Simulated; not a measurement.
# La⁺ in [Xe] 5d2: an all-electron calculation

What are the levels of the lanthanum ion La+, how large are its shells, and how does its energy divide?

The numbers are computed with a radial shooting solver on a logarithmic mesh, Libxc functionals (Dirac Kohn-Sham, PBE, spin-unpolarised, spherical densities, finite nucleus; open shells fill j = l - 1/2 first), except any that are marked as measured or tabulated.

### Step 1. The atom as given

| Item | Value |
| --- | --- |
| element | lanthanum (Z = 57) |
| charge | +1 |
| electrons | 56 |
| configuration | [Xe] 5d2 |
| nuclear rms radius | 4.855 fm |

### Step 2. Self-consistent calculation

The run's settings:

```text
Z 57
configuration [Xe] 5d2
relativity Dirac
functional pbe,pbe
spin unpolarised
j_filling energy
nucleus finite rms 4.855 fm
c 137.035999084
```

What does the calculation give?

The runs gave:

```
                        quantity                   value
                    total energy      -8496.9185 hartree
exchange-correlation share of it                  2.40 %
                            −T/E                  1.0701
          highest occupied level        5d3/2, -7.222 eV
    most extended occupied level  5d3/2, <r> = 2.87 bohr
 radius at density 0.001 e/bohr³               4.40 bohr
    maxima of the radial density                       4
         ionisation energy, NIST        11.185 (exp.) eV
```

The radial density shows 4 maxima for 5 occupied principal shells; where shells overlap, one shows as a shoulder or not at all. Relativity lifts −T/E to 1.070. The top level binds by 7.222 eV, 65 % of the NIST ionisation energy of 11.185 eV; the potential of a semilocal functional falls off too fast, so its top eigenvalue is too shallow. Spin polarisation and multiplet splitting are left out.

**Sources of the measured values.**

From NIST: ionisation energy of La⁺ 11.185 eV.

Timing: the run behind this took 0.17 s of wall time on one thread (processor not recorded).
